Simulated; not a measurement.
Geometry optimisation, DFT PBE, scalar-relativistic, plane waves, PAW.

Input:

```yaml
crystal:
  lattice:
    - [-3.19, -5.525242, 0.0]
    - [4.785, -2.762621, 0.0]
    - [0.0, 0.0, 5.189]
  atoms:
    - { symbol: Ga, position: [0.5075608, 0.6592998, -0.0058987] }
    - { symbol: Ga, position: [0.49239, 0.3372938, 0.5013928] }
    - { symbol: "N", position: [0.4996484, 0.3420197, 0.8809978] }
    - { symbol: Ga, position: [0.2421865, 0.1592846, -0.0011292] }
    - { symbol: Ga, position: [0.253674, 0.8278811, 0.4883285] }
    - { symbol: "N", position: [0.2568773, 0.1615169, 0.3733462] }
    - { symbol: C, position: [0.2490861, 0.8350291, 0.8725513] }
    - { symbol: Ga, position: [0.0027198, 0.6660306, 0.0075529] }
    - { symbol: Ga, position: [0.0035612, 0.3299208, 0.4987376] }
    - { symbol: "N", position: [-0.0018807, 0.6732152, 0.3761678] }
    - { symbol: "N", position: [0.0086438, 0.3285651, 0.8864591] }
    - { symbol: Ga, position: [0.7443942, 0.1576983, 0.0082591] }
    - { symbol: Ga, position: [0.7494106, 0.835411, 0.5078243] }
    - { symbol: "N", position: [0.7612646, 0.1654012, 0.3645967] }
    - { symbol: "N", position: [0.7508052, 0.8354755, 0.8805883] }
basis:
  ecutwfc: 420.0
kpoints:
  mp_grid: { grid: [2, 2, 2] }
hamiltonian:
  xc: pbe
  pseudopotentials: { kind: paw, paw: { folder: soft_1 } }
scf:
  occupations: { method: gaussian, width: 0.02 }
  lower_state_search: "off"
relax:
  f_tol: 0.03
  max_steps: 60
  adjacent_minimum: "off"
```

Run as:

```bash
$ dft run input.yaml --threads 1 --pin off --max-ram 3072MiB --backend cpu --events-out ev --progress --plain --runs-dir out
```

Question: Where does it end, and by what steps?

Answer: It converged. Limits of this set-up: coarse k mesh. After 4 steps the energy has fallen by 0.697 eV; Ga5 moved furthest, 0.18 Å.

| step | energy less start (eV) | largest force component (eV/Å) | accepted |
| --- | --- | --- | --- |
| 0 | 0.0000 | 1.942 | yes |
| 1 | -0.5069 | 0.998 | yes |
| 2 | -0.6853 | 0.235 | yes |
| 3 | -0.6957 | 0.067 | yes |
| 4 | -0.6968 | 0.027 | yes |

```xyz
15
Lattice="-3.1900 -5.5252 0.0000 4.7850 -2.7626 0.0000 0.0000 0.0000 5.1890" Properties=species:S:1:pos:R:3
Ga 1.569 -4.625 0.002
Ga 0.025 -3.754 2.589
N -0.024 -3.731 4.549
Ga -0.013 -1.864 -0.024
Ga 3.284 -3.654 2.654
N 0.030 -1.905 1.947
C 3.154 -3.712 4.594
Ga 3.154 -1.857 -0.020
Ga 1.584 -0.917 2.609
N 3.195 -1.815 1.950
N 1.579 -0.905 4.549
Ga -1.640 -4.607 -0.020
Ga 1.569 -6.345 2.584
N -1.637 -4.576 1.949
N 1.558 -6.442 4.542
```

Run time: 28 s on 1 thread of Arm Neoverse V2, on a shared host, peak memory 0.44 GiB.
